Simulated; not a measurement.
# The antimony atom (quartet): density functionals in def2-SVP, part 2 of 2


**11. r2SCAN0 (unrestricted)**

Contents of in.yaml:

```yaml
crystal:
  periodic: [false, false, false]
  atoms:
    - {symbol: Sb, position_ang: [0.000000, 0.000000, 0.000000]}
basis:
  gaussian: {orbitals: def2-SVP}
magnetization: {spin_polarized: true, initial_magnetization: 3}
hamiltonian: {xc: {name: r2SCAN0}}
```

Started as:

```console
$ dft run in.yaml --threads 1 --pin off --events-out ev --progress --plain --max-ram 2393MiB
```

Standard output, cut to the lines that bear on the results:

```text
Functional definition: r2SCAN0
  name "r2SCAN0"
  cite "Bursch, Neugebauer, Ehlert & Grimme, J. Chem. Phys. 156, 134105 (2022) doi:10.1063/5.0086040"
  cite "Furness, Kaplan, Ning, Perdew & Sun, J. Phys. Chem. Lett. 11, 8208 (2020) doi:10.1021/acs.jpclett.0c02405"
  cite "Furness, Kaplan, Ning, Perdew & Sun, J. Phys. Chem. Lett. 11, 9248 (2020) doi:10.1021/acs.jpclett.0c03077"
  parent r2scan
[...]
153 factors; integrals over basis functions are off by at most 4.9e-5 eV
[...]
mean field -6538.33613298 eV, -240.2794210436 hartree, gradient 1.4e-5 eV, S^2 3.751663; 0 other end points of the search recorded, 0 dependent functions left out
reference -6538.33613910 eV, -240.2794212685 hartree; 13, 10 occupied and 13, 16 virtual orbitals, 153 factors
Total energy: -6538.33613910 eV, -240.2794212685 hartree
```

It took 0.54 s on 1 thread of Intel Xeon 6975P-C, shared host.

From the report: ⟨S²⟩ of the determinant 3.752 (pure quartet: 3.75).

**12. BHLYP (unrestricted)**

in.yaml: that of step 11 with these lines changed.

```diff
@@ -7,2 +7,2 @@
 magnetization: {spin_polarized: true, initial_magnetization: 3}
-hamiltonian: {xc: {name: r2SCAN0}}
+hamiltonian: {xc: {name: BHLYP}}
```

Launched as before.

Standard output:

```text
Functional definition: BHLYP
  name "BHLYP"
  cite "Becke, J. Chem. Phys. 98, 1372 (1993) doi:10.1063/1.464304"
  cite "Becke, Phys. Rev. A 38, 3098 (1988) doi:10.1103/PhysRevA.38.3098"
  cite "Lee, Yang & Parr, Phys. Rev. B 37, 785 (1988) doi:10.1103/PhysRevB.37.785"
  parameter a = 0.5
  exchange = (1 - a)*b88_x + a*exact_x
  correlation = lyp_c
153 factors; integrals over basis functions are off by at most 4.9e-5 eV
mean field evaluation 1: about -6534.7758 eV, gradient 1.9e0 eV
mean field evaluation 2: about -6534.8034 eV, gradient 7.7e-1 eV
mean field evaluation 4: about -6534.8068 eV, gradient 1.2e-1 eV
mean field evaluation 8: about -6534.8070 eV, gradient 5.1e-5 eV
mean field -6534.80696149 eV, -240.1497263833 hartree, gradient 5.1e-5 eV, S^2 3.750684; 0 other end points of the search recorded, 0 dependent functions left out
reference -6534.80706194 eV, -240.1497300751 hartree; 13, 10 occupied and 13, 16 virtual orbitals, 153 factors
Total energy: -6534.80706194 eV, -240.1497300751 hartree
```

Wall time 0.27 s (1 thread of Intel Xeon 6975P-C, shared host).

From the report: ⟨S²⟩ of the determinant 3.751 (pure quartet: 3.75).

**13. CAM-B3LYP (unrestricted)**

in.yaml: that of step 12 with these lines changed.

```diff
@@ -7,2 +7,2 @@
 magnetization: {spin_polarized: true, initial_magnetization: 3}
-hamiltonian: {xc: {name: BHLYP}}
+hamiltonian: {xc: {name: CAM-B3LYP}}
```

Launched as before.

Standard output, cut to the lines that bear on the results:

```text
Functional definition: CAM-B3LYP
  name "CAM-B3LYP"
  cite "Yanai, Tew & Handy, Chem. Phys. Lett. 393, 51 (2004) doi:10.1016/j.cplett.2004.06.011"
  cite "Iikura, Tsuneda, Yanai & Hirao, J. Chem. Phys. 115, 3540 (2001) doi:10.1063/1.1383587"
  cite "Becke, Phys. Rev. A 38, 3098 (1988) doi:10.1103/PhysRevA.38.3098"
  cite "Lee, Yang & Parr, Phys. Rev. B 37, 785 (1988) doi:10.1103/PhysRevB.37.785"
  cite "Vosko, Wilk & Nusair, Can. J. Phys. 58, 1200 (1980) doi:10.1139/p80-159"
[...]
  # Exact exchange under (alpha + beta erf(omega r))/r, Becke's under what is left of 1/r.
[...]
153 factors; integrals over basis functions are off by at most 4.9e-5 eV
68 factors; integrals over basis functions are off by at most 3.3e-5 eV
[...]
mean field -6536.07596307 eV, -240.1963613316 hartree, gradient 6.3e-5 eV, S^2 3.750877; 0 other end points of the search recorded, 0 dependent functions left out
reference -6536.07603403 eV, -240.1963639393 hartree; 13, 10 occupied and 13, 16 virtual orbitals, 153 factors
Total energy: -6536.07603403 eV, -240.1963639393 hartree
```

Wall time 0.3 s (1 thread of Intel Xeon 6975P-C, shared host).

From the report: ⟨S²⟩ of the determinant 3.751 (pure quartet: 3.75).

**14. wB97X-V (unrestricted)**

in.yaml: that of step 13 with these lines changed.

```diff
@@ -7,2 +7,2 @@
 magnetization: {spin_polarized: true, initial_magnetization: 3}
-hamiltonian: {xc: {name: CAM-B3LYP}}
+hamiltonian: {xc: {name: wB97X-V}}
```

The command is unchanged.

Standard output, cut to the lines that bear on the results:

```text
Functional definition: wB97X-V
  name "wB97X-V"
  cite "Mardirossian & Head-Gordon, Phys. Chem. Chem. Phys. 16, 9904 (2014) doi:10.1039/C3CP54374A"
  cite "Becke, J. Chem. Phys. 107, 8554 (1997) doi:10.1063/1.475007"
  cite "Vydrov & Van Voorhis, J. Chem. Phys. 133, 244103 (2010) doi:10.1063/1.3521275"
[...]
      + integral(e_c_pw_opposite_spin*poly(b97_u_opposite, cos0, cos1)) + vv10(b, c)
153 factors; integrals over basis functions are off by at most 4.9e-5 eV
55 factors; integrals over basis functions are off by at most 5.9e-5 eV
[...]
mean field -6535.64232103 eV, -240.1804252803 hartree, gradient 9.2e-6 eV, S^2 3.751118; 0 other end points of the search recorded, 0 dependent functions left out
reference -6535.64232228 eV, -240.1804253264 hartree; 13, 10 occupied and 13, 16 virtual orbitals, 153 factors
Total energy: -6535.64232228 eV, -240.1804253264 hartree
```

Run time: 0.84 s. Hardware: 1 thread of Intel Xeon 6975P-C, shared host.

From the report: ⟨S²⟩ of the determinant 3.751 (pure quartet: 3.75).

**15. wB97M-V (unrestricted)**

in.yaml: that of step 14 with these lines changed.

```diff
@@ -7,2 +7,3 @@
 magnetization: {spin_polarized: true, initial_magnetization: 3}
-hamiltonian: {xc: {name: wB97X-V}}
+hamiltonian: {xc: {name: wB97M-V}}
+output: {orbitals: {seedname: orbitals}}
```

Launched as before.

Standard output, cut to the lines that bear on the results:

```text
Functional definition: wB97M-V
  name "wB97M-V"
  cite "Mardirossian & Head-Gordon, J. Chem. Phys. 144, 214110 (2016) doi:10.1063/1.4952647"
  cite "Becke, J. Chem. Phys. 107, 8554 (1997) doi:10.1063/1.475007"
  cite "Vydrov & Van Voorhis, J. Chem. Phys. 133, 244103 (2010) doi:10.1063/1.3521275"
  # Of w^i u^j: cxij and so on, Table III.
[...]
  gx(w, u) = 1 - cx + cx01*u + cx10*w
  gss(w, u) = css00 + css04*u^4 + css10*w + css20*w^2 + css43*w^4*u^3
  gos(w, u) = cos00 + cos10*w + (cos20 + cos21*u)*w^2 + (cos60 + cos61*u)*w^6
[...]
      + integral(e_c_pw_mod_opposite_spin*gos(b97_w_opposite, b97_u_opposite)) + vv10(b, c)
153 factors; integrals over basis functions are off by at most 4.9e-5 eV
55 factors; integrals over basis functions are off by at most 5.9e-5 eV
[...]
mean field -6535.45923561 eV, -240.1736970153 hartree, gradient 1.0e-5 eV, S^2 3.751074; 0 other end points of the search recorded, 0 dependent functions left out
reference -6535.45925656 eV, -240.1736977851 hartree; 13, 10 occupied and 13, 16 virtual orbitals, 153 factors
Total energy: -6535.45925656 eV, -240.1736977851 hartree
```

Run time: 0.96 s. Hardware: 1 thread of Intel Xeon 6975P-C, shared host.

From the report: ⟨S²⟩ of the determinant 3.751 (pure quartet: 3.75).

**16. HSE06 (unrestricted)**

in.yaml: that of step 15 with these lines changed.

```diff
@@ -7,3 +7,2 @@
 magnetization: {spin_polarized: true, initial_magnetization: 3}
-hamiltonian: {xc: {name: wB97M-V}}
-output: {orbitals: {seedname: orbitals}}
+hamiltonian: {xc: {name: HSE06}}
```

The command is unchanged.

Standard output, cut to the lines that bear on the results:

```text
Functional definition: HSE06
  name "HSE06"
  cite "Heyd, Scuseria & Ernzerhof, J. Chem. Phys. 118, 8207 (2003) doi:10.1063/1.1564060"
  cite "Krukau, Vydrov, Izmaylov & Scuseria, J. Chem. Phys. 125, 224106 (2006) doi:10.1063/1.2404663"
  cite "Heyd & Scuseria, J. Chem. Phys. 120, 7274 (2004) doi:10.1063/1.1668634"
  cite "Ernzerhof & Perdew, J. Chem. Phys. 109, 3313 (1998) doi:10.1063/1.476928"
  cite "Perdew, Burke & Ernzerhof, Phys. Rev. Lett. 77, 3865 (1996) doi:10.1103/PhysRevLett.77.3865"
  parent pbe
[...]
  # The whole range is PBE's own exchange, as in plane waves. The composition of these papers is wPBEh.
[...]
153 factors; integrals over basis functions are off by at most 4.9e-5 eV
29 factors; integrals over basis functions are off by at most 6.2e-7 eV
[...]
mean field -6536.63976281 eV, -240.2170805898 hartree, gradient 5.7e-6 eV, S^2 3.750932; 0 other end points of the search recorded, 0 dependent functions left out
reference -6536.63978674 eV, -240.2170814692 hartree; 13, 10 occupied and 13, 16 virtual orbitals, 153 factors
Total energy: -6536.63978674 eV, -240.2170814692 hartree
```

Run time: 0.3 s. Hardware: 1 thread of Intel Xeon 6975P-C, shared host.

From the report: ⟨S²⟩ of the determinant 3.751 (pure quartet: 3.75).

**17. B2PLYP (unrestricted)**

in.yaml: that of step 16 with these lines changed.

```diff
@@ -7,2 +7,3 @@
 magnetization: {spin_polarized: true, initial_magnetization: 3}
-hamiltonian: {xc: {name: HSE06}}
+hamiltonian: {xc: {name: B2PLYP}}
+correlation: {electrons: outside_noble_gas}
```

Same command.

Standard output, cut to the lines that bear on the results:

```text
Functional definition: B2PLYP
  name "B2PLYP"
  cite "Grimme, J. Chem. Phys. 124, 034108 (2006) doi:10.1063/1.2148954"
  cite "Becke, Phys. Rev. A 38, 3098 (1988) doi:10.1103/PhysRevA.38.3098"
  cite "Lee, Yang & Parr, Phys. Rev. B 37, 785 (1988) doi:10.1103/PhysRevB.37.785"
[...]
153 factors; integrals over basis functions are off by at most 4.9e-5 eV
[...]
mean field -6528.38403889 eV, -239.9136883315 hartree, gradient 8.0e-6 eV, S^2 3.750959; 0 other end points of the search recorded, 0 dependent functions left out
9 core orbitals not correlated: weight in the atoms' cores, before any rotation towards them, 1.000 or more for the frozen orbitals, at most 0.000 for the correlated occupied ones
reference -6528.38413378 eV, -239.9136918188 hartree; 4, 1 occupied and 13, 16 virtual orbitals, 153 factors
second order -1.54674071 eV of doubles, -0.00000000 eV of singles
Total energy: -6528.80175377 eV, -239.9290390704 hartree
```

Run time: 0.3 s. Hardware: 1 thread of Intel Xeon 6975P-C, shared host.

From the report: ⟨S²⟩ of the determinant 3.751 (pure quartet: 3.75).

**18. PBE-QIDH (unrestricted)**

in.yaml: that of step 17 with these lines changed.

```diff
@@ -7,3 +7,3 @@
 magnetization: {spin_polarized: true, initial_magnetization: 3}
-hamiltonian: {xc: {name: B2PLYP}}
+hamiltonian: {xc: {name: PBE-QIDH}}
 correlation: {electrons: outside_noble_gas}
```

Launched as before.

Standard output, cut to the lines that bear on the results:

```text
Functional definition: PBE-QIDH
  name "PBE-QIDH"
  cite "Brémond, Sancho-García, Pérez-Jiménez & Adamo, J. Chem. Phys. 141, 031101 (2014) doi:10.1063/1.4890314"
  cite "Perdew, Burke & Ernzerhof, Phys. Rev. Lett. 77, 3865 (1996) doi:10.1103/PhysRevLett.77.3865"
[...]
153 factors; integrals over basis functions are off by at most 4.9e-5 eV
[...]
mean field -6528.45239444 eV, -239.9162003518 hartree, gradient 1.3e-6 eV, S^2 3.751599; 0 other end points of the search recorded, 0 dependent functions left out
9 core orbitals not correlated: weight in the atoms' cores, before any rotation towards them, 1.000 or more for the frozen orbitals, at most 0.000 for the correlated occupied ones
reference -6528.45240180 eV, -239.9162006222 hartree; 4, 1 occupied and 13, 16 virtual orbitals, 153 factors
second order -1.42758996 eV of doubles, -0.00000000 eV of singles
Total energy: -6528.92826512 eV, -239.9336882767 hartree
```

Run time: 0.3 s. Hardware: 1 thread of Intel Xeon 6975P-C, shared host.

From the report: ⟨S²⟩ of the determinant 3.752 (pure quartet: 3.75).

**19. RPA-PBE**

Contents of in.yaml:

```yaml
crystal:
  periodic: [false, false, false]
  atoms:
    - {symbol: Sb, position_ang: [0.000000, 0.000000, 0.000000]}
basis:
  gaussian: {orbitals: def2-SVP}
magnetization: {spin_polarized: true, initial_magnetization: 3}
hamiltonian: {xc: {name: PBE}}
correlation: {method: rpa, electrons: outside_noble_gas}
```

The command is unchanged.

Standard output:

```text
Functional definition: PBE
  name "PBE"
  cite "Perdew, Burke & Ernzerhof, Phys. Rev. Lett. 77, 3865 (1996) doi:10.1103/PhysRevLett.77.3865"
  parent pbe
  parameter kappa = 0.804
  parameter beta = 0.06672455060314922
  exchange = pbe_x(kappa = kappa, mu = beta*pi^2/3)
  correlation = pbe_c(beta = beta)
153 factors; integrals over basis functions are off by at most 4.9e-5 eV
mean field evaluation 1: about -6536.1788 eV, gradient 2.0e0 eV
mean field evaluation 2: about -6536.1787 eV, gradient 2.0e0 eV
mean field evaluation 4: about -6536.2217 eV, gradient 1.2e-1 eV
mean field evaluation 8: about -6536.2215 eV, gradient 3.7e-6 eV
mean field -6536.22153043 eV, -240.2017108331 hartree, gradient 3.6e-6 eV, S^2 3.750696; 0 other end points of the search recorded, 0 dependent functions left out
9 core orbitals not correlated: weight in the atoms' cores, before any rotation towards them, 1.000 or more for the frozen orbitals, at most 0.000 for the correlated occupied ones
reference -6510.78024350 eV, -239.2667607832 hartree; 4, 1 occupied and 13, 16 virtual orbitals, 153 factors
Total energy: -6513.26598073 eV, -239.3581099414 hartree
```

Wall time 0.21 s (1 thread of Intel Xeon 6975P-C, shared host).

From the report: ⟨S²⟩ of the determinant 3.751 (pure quartet: 3.75).

**20. Side by side**

| functional | energy (eV) | ⟨S²⟩ | time |
| --- | --- | --- | --- |
| SPW92 | -6525.8882 | 3.750 | 0.15 s |
| PBE | -6536.2216 | 3.751 | 0.21 s |
| BLYP | -6534.9968 | 3.750 | 0.21 s |
| revPBE | -6537.7640 | 3.751 | 0.21 s |
| r2SCAN | -6539.0390 | 3.752 | 0.45 s |
| B97M-V | -6536.1843 | 3.751 | 0.66 s |
| PBE0 | -6536.6693 | 3.751 | 0.24 s |
| B3LYP | -6538.5736 | 3.750 | 0.24 s |
| r2SCANh | -6538.7564 | 3.752 | 0.54 s |
| r2SCAN0 | -6538.3361 | 3.752 | 0.54 s |
| BHLYP | -6534.8071 | 3.751 | 0.27 s |
| CAM-B3LYP | -6536.0760 | 3.751 | 0.3 s |
| wB97X-V | -6535.6423 | 3.751 | 0.84 s |
| wB97M-V | -6535.4593 | 3.751 | 0.96 s |
| HSE06 | -6536.6398 | 3.751 | 0.3 s |
| B2PLYP | -6528.8018 | 3.751 | 0.3 s |
| PBE-QIDH | -6528.9283 | 3.752 | 0.3 s |
| RPA-PBE | -6513.2660 | 3.751 | 0.21 s |

Orbital levels of the runs that wrote orbitals: PBE HOMO -5.38, LUMO -3.39 eV; PBE0 HOMO -6.47, LUMO -2.49 eV; wB97M-V HOMO -8.38, LUMO -0.63 eV.

**21. Results**

What follows sums up all 2 parts.

| quantity | value |
| --- | --- |
| spread of total energies | 25.8 eV |
| quickest, slowest | SPW92 0.15 s, wB97M-V 0.96 s |

**Reading.** Total energies of different functionals can't be ranked; only differences within one functional count. These atomic energies are the zero for atomisation energies at the same level.
